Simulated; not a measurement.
# TaF5: a trial structure relaxed, part 2 of 3

Where does TaF5 go from the start given, structure listed in a database for this formula (C2/m, No. 12)?

DFT PBE, scalar-relativistic, plane waves, PAW. Earlier steps stand in the parts before.

## (3) The relaxation

File input.yaml:

```yaml
crystal:
  lattice:
    - [4.7340378308, -7.1509998311, 0.0]
    - [4.7340378308, 7.1509998311, 0.0]
    - [-0.7305843521, 0.0, 4.8713469315]
  atoms:
    - { symbol: Ta, position: [0.79567544, 0.20432456, 0.5] }
    - { symbol: Ta, position: [0.26103972, 0.26103972, 0.24305969] }
    - { symbol: Ta, position: [0.73896028, 0.73896028, 0.75694031] }
    - { symbol: Ta, position: [0.20432456, 0.79567544, 0.5] }
    - { symbol: F, position: [0.53223738, 0.72657483, 0.85455164] }
    - { symbol: F, position: [0.65328799, 0.65328799, 0.38678129] }
    - { symbol: F, position: [0.72657483, 0.53223738, 0.85455164] }
    - { symbol: F, position: [0.78155505, 0.97340215, 0.61998289] }
    - { symbol: F, position: [0.34671201, 0.34671201, 0.61321871] }
    - { symbol: F, position: [0.27342517, 0.46776262, 0.14544836] }
    - { symbol: F, position: [0.12761403, 0.12761403, 0.92240472] }
    - { symbol: F, position: [0.21844495, 0.02659785, 0.38001711] }
    - { symbol: F, position: [0.4108587, 0.83144997, 0.37452289] }
    - { symbol: F, position: [0.70056738, 0.0740633, 0.15753779] }
    - { symbol: F, position: [0.83144997, 0.4108587, 0.37452289] }
    - { symbol: F, position: [0.5891413, 0.16855003, 0.62547711] }
    - { symbol: F, position: [0.02659785, 0.21844495, 0.38001711] }
    - { symbol: F, position: [0.9259367, 0.29943262, 0.84246221] }
    - { symbol: F, position: [0.97340215, 0.78155505, 0.61998289] }
    - { symbol: F, position: [0.16855003, 0.5891413, 0.62547711] }
    - { symbol: F, position: [0.87238597, 0.87238597, 0.07759528] }
    - { symbol: F, position: [0.46776262, 0.27342517, 0.14544836] }
    - { symbol: F, position: [0.0740633, 0.70056738, 0.15753779] }
    - { symbol: F, position: [0.29943262, 0.9259367, 0.84246221] }
basis:
  ecutwfc: 420
kpoints:
  mp_grid: { grid: [4, 4, 6] }
hamiltonian:
  xc: pbe
scf:
  occupations: { method: gaussian, width: 0.02 }
output:
  forces: true
  stress: true
  eigenvalues: true
relax:
  adjacent_minimum: "off"
  f_tol: 0.01
  max_steps: 80
  cell: { stress_tol: 0.05 }
```

The run is started by

```console
$ dft run input.yaml --threads 4 --pin off --max-ram 10240MiB --backend cpu --events-out ev --progress --plain --runs-dir out
```

Log:

```text
Warning: RAYON_NUM_THREADS=4 ignored (pool sized by the plan → 4); use --threads N
Engine: dft, x86_64-unknown-linux-gnu
Pseudopotentials: kind: paw
Pseudopotential: Ta, paw, valence charge 13, recommended cutoff 420 eV (normal), Ta.paw
Pseudopotential: F, paw, valence charge 7, recommended cutoff 420 eV (normal), F.paw
Functional definition: PBE
  parameter kappa = 0.804
  parameter beta = 0.06672455060314922
  exchange = pbe_x(kappa = kappa, mu = beta*pi^2/3)
  correlation = pbe_c(beta = beta)
Crystal: 24 atoms, lattice volume = 329.820 Å³
Basis set: ecut = 420 eV, 6435 PW (Γ), exchange–correlation on 120×120×72 points (8 copies of the dense FFT grid, shifted against one another)
Bands: 120, of which v1, the nominal top of the filled ones, is band 96 counted from 1 (95 counted from 0)
Symmetry: 4 space group operations
Space group: C2/m (ITA 12), of the structure as read, at distance tolerance 6.9e-5 Å
k-points: 34 of 96
Non-local potential: Ta, projectors of the file, l = 0: 3, l = 1: 2, l = 2: 2, l = 3: 1
Non-local potential: F, projectors of the file, l = 0: 2, l = 1: 2, l = 2: 1
PAW form: soft (Blöchl's): semilocal exchange-correlation on the pseudo side does not see the compensation charge
PAW one-centre angular grid: Ta, 590 points (default); XC on 64 Gauss nodes
PAW one-centre angular grid: F, 110 points (default); XC on 64 Gauss nodes
Initial density: superposition of atomic densities (neutral atoms: chi_scale 0, normalization atom), corrected by the library's trained network
Initial wavefunctions: pseudopotential atomic-orbital guess
Functional: x = pbe(κ = 0.804, μ = 0.2195149727645171), c = pbe(β = 0.06672455060314922)
SCF iter   1: F=—  HF=-55917.849225 eV  |F-HF|=—  |Δ(HF+E_count)|=         —  Δρ=2.35e-3  dr2=1.35e-2  ethr=1.77e-3  ⟨swp⟩=6.0  Hψ=15250  notcnv=0  defer=213
preconditioner: auto → Resta (q_TF=auto, 2.493 Å⁻¹)  ε∞=4.0  [insulator: Δε(μ)=5.761 eV  Ē_g=14.914 eV  σ=0.020 eV  W_gap=1.00  n_scr=80 (ndim 8)  ℏωp=25.9 eV  f_vac=0.163  D(μ)=0.00/eV (n_scr^D=0)  ε∞_Penn≈4.0]
SCF iter   2: F=—  HF=-55917.851368 eV  |F-HF|=—  |Δ(HF+E_count)|=   2.14e-3  Δρ=1.26e-3  dr2=2.44e-3  ethr=7.05e-6  ⟨swp⟩=2.0  Hψ=8077  notcnv=0  defer=545
SCF iter   3: F=—  HF=-55917.852016 eV  |F-HF|=—  |Δ(HF+E_count)|=   6.48e-4  Δρ=5.44e-4  dr2=8.61e-4  ethr=1.27e-6  ⟨swp⟩=2.0  Hψ=5471  notcnv=0  defer=545
SCF iter   4: F=—  HF=-55917.852258 eV  |F-HF|=—  |Δ(HF+E_count)|=   2.42e-4  Δρ=1.22e-4  dr2=4.91e-5  ethr=4.48e-7  ⟨swp⟩=2.0  Hψ=6389  notcnv=0  defer=545
SCF iter   5: F=—  HF=-55917.852843 eV  |F-HF|=—  |Δ(HF+E_count)|=   5.85e-4  Δρ=6.83e-5  dr2=1.09e-5  ethr=2.56e-8  ⟨swp⟩=2.0  Hψ=6253  notcnv=0  defer=545
SCF iter   6: F=—  HF=-55917.852846 eV  |F-HF|=—  |Δ(HF+E_count)|=   3.39e-6  Δρ=2.05e-5  dr2=8.97e-7  ethr=5.67e-9  ⟨swp⟩=2.0  Hψ=6253  notcnv=0  defer=545
SCF iter   7: F=—  HF=-55917.852847 eV  |F-HF|=—  |Δ(HF+E_count)|=   3.93e-7  Δρ=7.41e-6  dr2=1.44e-7  ethr=4.67e-10  ⟨swp⟩=2.0  Hψ=6251  notcnv=0  defer=545
SCF iter   8: F=-55917.852847 eV  HF=-55917.852847 eV  |F-HF|=4.08e-8  |Δ(HF+E_count)|=   9.06e-8  Δρ=5.33e-6  dr2=6.52e-8  ethr=5.21e-11  ⟨swp⟩=10.5  Hψ=17020  notcnv=0
SCF 1 converged in 8 iterations: F = -55917.852847 eV  dr2 = 6.52e-8
relax step   1: F+E_penalty+E_count = -55917.85284657 eV  Δ(F+E_penalty+E_count) = +0.000e0 eV  max|allowed force component| = 1.119e-1 eV/Å  Δτ_max = 0.0000 Å  P = +3.760 GPa  Ω = 329.820 Å³  (8 SCF iters, dr2 threshold 1.00e-7 eV, accepted)
[... from here on, the SCF cycles and remarks between the steps are left out, and one step in 2 is shown ...]
relax step   2: F+E_penalty+E_count = -55917.94348964 eV  Δ(F+E_penalty+E_count) = -9.064e-2 eV  max|allowed force component| = 8.406e-2 eV/Å  Δτ_max = 0.0987 Å  P = -0.606 GPa  Ω = 367.680 Å³  energy of the carried Pulay correction = -1.578e-1 eV  (7 SCF iters, dr2 threshold 2.40e-6 eV, accepted)
relax step   4: F+E_penalty+E_count = -55917.99702369 eV  Δ(F+E_penalty+E_count) = +7.750e-4 eV  max|allowed force component| = 2.901e-2 eV/Å  Δτ_max = 0.0044 Å  P = -0.025 GPa  Ω = 359.754 Å³  energy of the carried Pulay correction = -1.262e-1 eV  (5 SCF iters, dr2 threshold 1.57e-7 eV, accepted)
relax step   6: F+E_penalty+E_count = -55918.23260797 eV  Δ(F+E_penalty+E_count) = -2.364e-1 eV  max|allowed force component| = 8.882e-3 eV/Å  Δτ_max = 0.0000 Å  P = +1.259 GPa  Ω = 360.089 Å³  stress off target by 1.49e0 GPa  SCF on the basis re-selected at this cell (its energy is not comparable with the rows above)  (9 SCF iters)
relax step   8: F+E_penalty+E_count = -55917.96757551 eV  Δ(F+E_penalty+E_count) = +2.830e-1 eV  max|allowed force component| = 1.918e0 eV/Å  Δτ_max = 0.0610 Å  P = -1.378 GPa  Ω = 397.740 Å³  energy of the carried Pulay correction = -2.512e-1 eV  (8 SCF iters, dr2 threshold 1.86e-6 eV, rejected (line search))
relax step  10: F+E_penalty+E_count = -55918.11219839 eV  Δ(F+E_penalty+E_count) = +9.002e-2 eV  max|allowed force component| = 3.438e-2 eV/Å  Δτ_max = 0.0542 Å  P = +0.034 GPa  Ω = 399.441 Å³  energy of the carried Pulay correction = -2.673e-1 eV  (8 SCF iters, dr2 threshold 1.51e-7 eV, accepted)
relax step  12: F+E_penalty+E_count = -55918.12145759 eV  Δ(F+E_penalty+E_count) = +5.708e-3 eV  max|allowed force component| = 3.211e-3 eV/Å  Δτ_max = 0.0048 Å  P = -0.006 GPa  Ω = 398.561 Å³  energy of the carried Pulay correction = -2.588e-1 eV  (6 SCF iters, dr2 threshold 2.24e-8 eV, accepted)
relax step  14: F+E_penalty+E_count = -55918.41158672 eV  Δ(F+E_penalty+E_count) = +1.293e-2 eV  max|allowed force component| = 1.168e-2 eV/Å  Δτ_max = 0.0330 Å  P = +0.284 GPa  Ω = 406.615 Å³  energy of the carried Pulay correction = -3.340e-2 eV  (7 SCF iters, dr2 threshold 9.99e-7 eV, accepted)
relax step  16: F+E_penalty+E_count = -55918.33706713 eV  Δ(F+E_penalty+E_count) = +7.452e-2 eV  max|allowed force component| = 4.451e-2 eV/Å  Δτ_max = 0.0520 Å  P = -0.018 GPa  Ω = 423.734 Å³  energy of the carried Pulay correction = -1.266e-1 eV  (12 SCF iters, accepted)
relax step  18: F+E_penalty+E_count = -55918.32199595 eV  Δ(F+E_penalty+E_count) = -7.977e-4 eV  max|allowed force component| = 5.361e-3 eV/Å  Δτ_max = 0.0030 Å  P = -0.004 GPa  Ω = 426.093 Å³  energy of the carried Pulay correction = -1.423e-1 eV  (5 SCF iters, dr2 threshold 7.73e-8 eV, accepted)
relax step  20: F+E_penalty+E_count = -55918.44396899 eV  Δ(F+E_penalty+E_count) = +3.767e-2 eV  max|allowed force component| = 1.292e-2 eV/Å  Δτ_max = 0.0385 Å  P = +0.077 GPa  Ω = 438.346 Å³  energy of the carried Pulay correction = -4.950e-2 eV  (7 SCF iters, dr2 threshold 2.95e-7 eV, accepted)
relax step  22: F+E_penalty+E_count = -55918.41702758 eV  Δ(F+E_penalty+E_count) = +2.694e-2 eV  max|allowed force component| = 8.703e-3 eV/Å  Δτ_max = 0.0213 Å  P = +0.007 GPa  Ω = 444.178 Å³  energy of the carried Pulay correction = -7.771e-2 eV  (12 SCF iters, accepted)
relax step  24: F+E_penalty+E_count = -55918.46983992 eV  Δ(F+E_penalty+E_count) = +3.241e-2 eV  max|allowed force component| = 3.082e-2 eV/Å  Δτ_max = 0.0344 Å  P = +0.031 GPa  Ω = 454.025 Å³  energy of the carried Pulay correction = -3.719e-2 eV  (7 SCF iters, dr2 threshold 1.44e-7 eV, accepted)
relax step  26: F+E_penalty+E_count = -55918.46389154 eV  Δ(F+E_penalty+E_count) = -5.654e-3 eV  max|allowed force component| = 2.772e-3 eV/Å  Δτ_max = 0.0083 Å  P = +0.000 GPa  Ω = 455.571 Å³  energy of the carried Pulay correction = -4.374e-2 eV  (7 SCF iters, dr2 threshold 1.17e-8 eV, accepted)
relax step  28: F+E_penalty+E_count = -55918.49491161 eV  Δ(F+E_penalty+E_count) = +1.645e-2 eV  max|allowed force component| = 9.037e-3 eV/Å  Δτ_max = 0.0207 Å  P = +0.020 GPa  Ω = 460.890 Å³  energy of the carried Pulay correction = -1.881e-2 eV  (8 SCF iters, dr2 threshold 4.66e-8 eV, accepted)
relax step  30: F+E_penalty+E_count = -55918.48809772 eV  Δ(F+E_penalty+E_count) = +2.976e-3 eV  max|allowed force component| = 1.131e-3 eV/Å  Δτ_max = 0.0049 Å  P = +0.002 GPa  Ω = 462.785 Å³  energy of the carried Pulay correction = -2.589e-2 eV  (9 SCF iters, accepted)
relax step  32: F+E_penalty+E_count = -55918.50218416 eV  Δ(F+E_penalty+E_count) = +1.350e-2 eV  max|allowed force component| = 8.432e-3 eV/Å  Δτ_max = 0.0149 Å  P = +0.018 GPa  Ω = 467.135 Å³  energy of the carried Pulay correction = -1.495e-2 eV  (8 SCF iters, dr2 threshold 2.95e-8 eV, accepted)
relax step  34: F+E_penalty+E_count = -55918.51832530 eV  Δ(F+E_penalty+E_count) = -1.746e-2 eV  max|allowed force component| = 2.076e-3 eV/Å  Δτ_max = 0.0000 Å  P = +0.016 GPa  Ω = 467.510 Å³  stress off target by 6.96e-2 GPa  SCF on the basis re-selected at this cell (its energy is not comparable with the rows above)  (7 SCF iters)
relax step  36: F+E_penalty+E_count = -55918.51990725 eV  Δ(F+E_penalty+E_count) = -9.584e-3 eV  max|allowed force component| = 6.728e-3 eV/Å  Δτ_max = 0.0000 Å  P = +0.035 GPa  Ω = 470.162 Å³  stress off target by 1.00e-1 GPa  SCF on the basis re-selected at this cell (its energy is not comparable with the rows above)  (7 SCF iters)
relax step  38: F+E_penalty+E_count = -55918.51468040 eV  Δ(F+E_penalty+E_count) = -1.820e-4 eV  max|allowed force component| = 1.901e-3 eV/Å  Δτ_max = 0.0035 Å  P = +0.000 GPa  Ω = 471.927 Å³  energy of the carried Pulay correction = -5.878e-3 eV  (6 SCF iters, dr2 threshold 7.51e-9 eV, accepted)
relax step  39: F+E_penalty+E_count = -55918.52110619 eV  Δ(F+E_penalty+E_count) = -6.426e-3 eV  max|allowed force component| = 1.806e-3 eV/Å  Δτ_max = 0.0000 Å  P = +0.009 GPa  Ω = 471.927 Å³  stress off target by 4.93e-2 GPa  SCF on the basis re-selected at this cell (its energy is not comparable with the rows above)  (6 SCF iters)
[... 1 line left out ...]
SCF converged after 6 iterations
Free energy (F): -55918.521106 eV
Harris-Foulkes:  -55918.521106 eV  (|F-HF|=2.91e-11)
Internal energy: -55918.521106 eV  (E = F + TS)
E sigma→0 (E₀):  -55918.521106 eV
Fermi energy:    0.544843 eV
--- Per-component energies (eV) ---
  E_band       = -2754.895353
  E_kinetic    = 5548.160551
  E_local      = -24062.244316  (includes V_loc(G=0)·N_el)
  E_nonlocal   = 1521.582431
  E_hartree    = 9421.578435
  E_xc         = -2451.839786
  E_vxc        = -2837.034309  (∫ρ·V_xc dr)
  E_paw        = -37593.459769  (= ΣΔE_a)
  E_vpaw       = -1768.559904  (= ΣTr[D̂ρ^β])
  E_aug_tail   = 0.042450  (compensation charges beyond the density's cutoff)
  E_ewald      = -8302.341103
  E_smearing   = -0.000000  (= −TS)
  E_closure    = 0.000000  (closes the sum)
  Σ components = -55918.521106   (vs F -55918.521106, Δ=0.00e0)
--- Forces (eV/Å), atoms counted from 1 ---
  atom   1  Ta    -0.00000000     0.00079062     0.00000000
  atom   2  Ta     0.00180581    -0.00000000    -0.00005804
  atom   3  Ta    -0.00180581     0.00000000     0.00005804
  atom   4  Ta     0.00000000    -0.00079062    -0.00000000
  atom   5  F     -0.00003951     0.00007791     0.00018802
  atom   6  F      0.00041452     0.00000000     0.00062414
  atom   7  F     -0.00003951    -0.00007791     0.00018802
  atom   8  F      0.00021017    -0.00010293    -0.00005173
  atom   9  F     -0.00041452    -0.00000000    -0.00062414
  atom  10  F      0.00003951     0.00007791    -0.00018802
  atom  11  F     -0.00037832    -0.00000000    -0.00010882
  atom  12  F     -0.00021017     0.00010293     0.00005173
  atom  13  F     -0.00013445     0.00009315     0.00017752
  atom  14  F      0.00005698     0.00006679     0.00009835
  atom  15  F     -0.00013445    -0.00009315     0.00017752
  atom  16  F      0.00013445    -0.00009315    -0.00017752
  atom  17  F     -0.00021017    -0.00010293     0.00005173
  atom  18  F     -0.00005698     0.00006679    -0.00009835
  atom  19  F      0.00021017     0.00010293    -0.00005173
  atom  20  F      0.00013445     0.00009315    -0.00017752
  atom  21  F      0.00037832     0.00000000     0.00010882
  atom  22  F      0.00003951    -0.00007791    -0.00018802
  atom  23  F      0.00005698    -0.00006679     0.00009835
  atom  24  F     -0.00005698    -0.00006679    -0.00009835
  max |Σ_I F_I| component: 1.22e-19 eV/Å
--- Stress (GPa, compression-positive) ---
        0.002669       0.000000       0.022814
        0.000000      -0.014003       0.000000
        0.022814       0.000000       0.038154
  P = ⅓ Tr σ = 0.0089 GPa (0.089 kbar)
--- Band table (eV; the first three rows and the last of 34) ---
[... 4 lines left out ...]
--- Relaxed structure (30 steps of the walk, 27 accepted, 9 SCFs on fresh bases) ---
  F+E_penalty+E_count = -55918.52110619 eV   max|allowed force component| = 1.806e-3 eV/Å   (the final SCF, on the basis selected at the relaxed cell)
  cell:  # Å, volume = 471.9271 Å³
    - [5.246709733591735, -7.777066614138817, 0.17297256288234542]
    - [5.246709733591735, 7.777066614138817, 0.17297256288234542]
    - [-0.6317133015890805, -1.6238917869838585e-34, 5.762025330375595]
  atoms:
    - { symbol: Ta, position: [0.8094408174243861, 0.19055918257561386, 0.49999999999999994] }
    - { symbol: Ta, position: [0.24664641189032438, 0.24664641189032438, 0.28533318879126457] }
    - { symbol: Ta, position: [0.7533535881096756, 0.7533535881096756, 0.7146668112087354] }
    - { symbol: Ta, position: [0.19055918257561386, 0.8094408174243861, 0.49999999999999994] }
    - { symbol: F, position: [0.5597177446592853, 0.7375524929930838, 0.7961934859587577] }
    - { symbol: F, position: [0.6974789033788974, 0.6974789033788974, 0.3983189893624029] }
    - { symbol: F, position: [0.7375524929930838, 0.5597177446592853, 0.7961934859587577] }
    - { symbol: F, position: [0.7943332392519193, 0.9754083689783424, 0.6078578318414953] }
    - { symbol: F, position: [0.3025210966211027, 0.3025210966211027, 0.6016810106375969] }
    - { symbol: F, position: [0.2624475070069162, 0.44028225534071486, 0.20380651404124264] }
    - { symbol: F, position: [0.13821181204608554, 0.13821181204608554, 1.0142140008867624] }
    - { symbol: F, position: [0.20566676074808055, 0.024591631021657342, 0.3921421681585048] }
    - { symbol: F, position: [0.3820916907897753, 0.8429999604135795, 0.3903077519539848] }
    - { symbol: F, position: [0.7366873310119277, 0.07914773674264677, 0.21420407904468114] }
    - { symbol: F, position: [0.8429999604135795, 0.3820916907897753, 0.3903077519539848] }
    - { symbol: F, position: [0.6179083092102251, 0.15700003958642073, 0.6096922480460147] }
    - { symbol: F, position: [0.024591631021657342, 0.20566676074808055, 0.3921421681585048] }
    - { symbol: F, position: [0.9208522632573529, 0.2633126689880722, 0.7857959209553183] }
    - { symbol: F, position: [0.9754083689783424, 0.7943332392519193, 0.6078578318414953] }
    - { symbol: F, position: [0.15700003958642073, 0.6179083092102251, 0.6096922480460147] }
    - { symbol: F, position: [0.8617881879539143, 0.8617881879539143, -0.01421400088676255] }
    - { symbol: F, position: [0.44028225534071486, 0.2624475070069162, 0.20380651404124264] }
    - { symbol: F, position: [0.07914773674264677, 0.7366873310119277, 0.21420407904468114] }
    - { symbol: F, position: [0.2633126689880722, 0.9208522632573529, 0.7857959209553183] }
```

Wall time 13 min (4 threads of Intel Xeon 6975P-C (Granite Rapids), shared host); peak memory 2.3 GiB.

Relaxation path:

| step | E - E(step 1) (eV/cell) | largest force component (eV/Å) | pressure (GPa) | volume (Å³) |
| --- | --- | --- | --- | --- |
| 1 | 0.0000 | 0.1119 | 3.76 | 329.82 |
| 2 | -0.0906 | 0.0841 | -0.61 | 367.68 |
| 3 | -0.1450 | 0.0501 | -0.06 | 359.42 |
| 4 | -0.1442 | 0.0290 | -0.03 | 359.75 |
| 5 | -0.1434 | 0.0072 | 0.02 | 360.09 |
| 6 | -0.3798 | 0.0089 | 1.26 | 360.09 |
| 7 | -0.3977 | 0.0746 | 0.69 | 374.16 |
| 8 | -0.1147 | 1.9183 | -1.38 | 397.74 |
| 9 | -0.3494 | 0.0330 | 0.18 | 387.93 |
| 10 | -0.2594 | 0.0344 | 0.03 | 399.44 |
| 11 | -0.2743 | 0.0047 | 0.05 | 397.94 |
| 12 | -0.2686 | 0.0032 | -0.01 | 398.56 |
| 13 | -0.5717 | 0.0035 | 0.45 | 398.56 |
| 14 | -0.5587 | 0.0117 | 0.28 | 406.61 |
| 15 | -0.3634 | 0.1829 | -0.32 | 434.68 |
| 16 | -0.4842 | 0.0445 | -0.02 | 423.73 |
| 17 | -0.4684 | 0.0352 | 0.07 | 426.18 |
| 18 | -0.4691 | 0.0054 | 0.00 | 426.09 |
| 19 | -0.6288 | 0.0054 | 0.20 | 426.09 |
| 20 | -0.5911 | 0.0129 | 0.08 | 438.35 |
| 21 | -0.3895 | 1.2179 | -2.47 | 447.21 |
| 22 | -0.5642 | 0.0087 | 0.01 | 444.18 |
| 23 | -0.6494 | 0.0089 | 0.12 | 444.18 |
| 24 | -0.6170 | 0.0308 | 0.03 | 454.02 |
| 25 | -0.6054 | 0.0137 | 0.02 | 456.84 |
| 26 | -0.6110 | 0.0028 | 0.00 | 455.57 |
| 27 | -0.6585 | 0.0027 | 0.06 | 455.57 |
| 28 | -0.6421 | 0.0090 | 0.02 | 460.89 |
| 29 | -0.6382 | 0.0020 | 0.00 | 461.99 |
| 30 | -0.6353 | 0.0011 | 0.00 | 462.79 |
| 31 | -0.6628 | 0.0015 | 0.04 | 462.79 |
| 32 | -0.6493 | 0.0084 | 0.02 | 467.13 |
| 33 | -0.6480 | 0.0023 | -0.01 | 467.51 |
| 34 | -0.6655 | 0.0021 | 0.02 | 467.51 |
| 35 | -0.6575 | 0.0066 | 0.02 | 470.16 |
| 36 | -0.6671 | 0.0067 | 0.04 | 470.16 |
| 37 | -0.6617 | 0.0110 | 0.01 | 471.96 |
| 38 | -0.6618 | 0.0019 | 0.00 | 471.93 |
| 39 | -0.6683 | 0.0018 | 0.01 | 471.93 |

Step 1 is the start. Steps 6, 13, 19, 23, 27, 31, 34, 36 and more each repeat the geometry before them on a plane-wave basis chosen anew, so the energy can jump there without any move. Steps 8, 15, 21 were tried and not accepted. The walk judges its steps with a correction for the finite basis (Pulay term) that this column leaves out, so accepted steps can climb here and lower ones be refused.

|  | before | after | change |
| --- | --- | --- | --- |
| a (Å) | 8.576 | 9.383 | +9.4 % |
| b (Å) | 8.576 | 9.383 | +9.4 % |
| c (Å) | 4.926 | 5.797 | +17.7 % |
| α (°) | 94.70 | 92.44 | -2.4 % |
| β (°) | 94.70 | 92.44 | -2.4 % |
| γ (°) | 112.99 | 111.96 | -0.9 % |
| volume (Å³/atom) | 13.74 | 19.66 | +43.1 % |
| shortest distance (Å) | 1.840 | 1.850 | +0.6 % |
| space group (0.01 Å) | C2/m | C2/m | same |

The end holds layers, chains or molecules that no bond joins, and this functional has no dispersion term, so the space between them comes out too large.

The run keeps the 4 symmetry operations of the start, so it could not have lowered the symmetry.

(Part 2 of 3 ends here.)
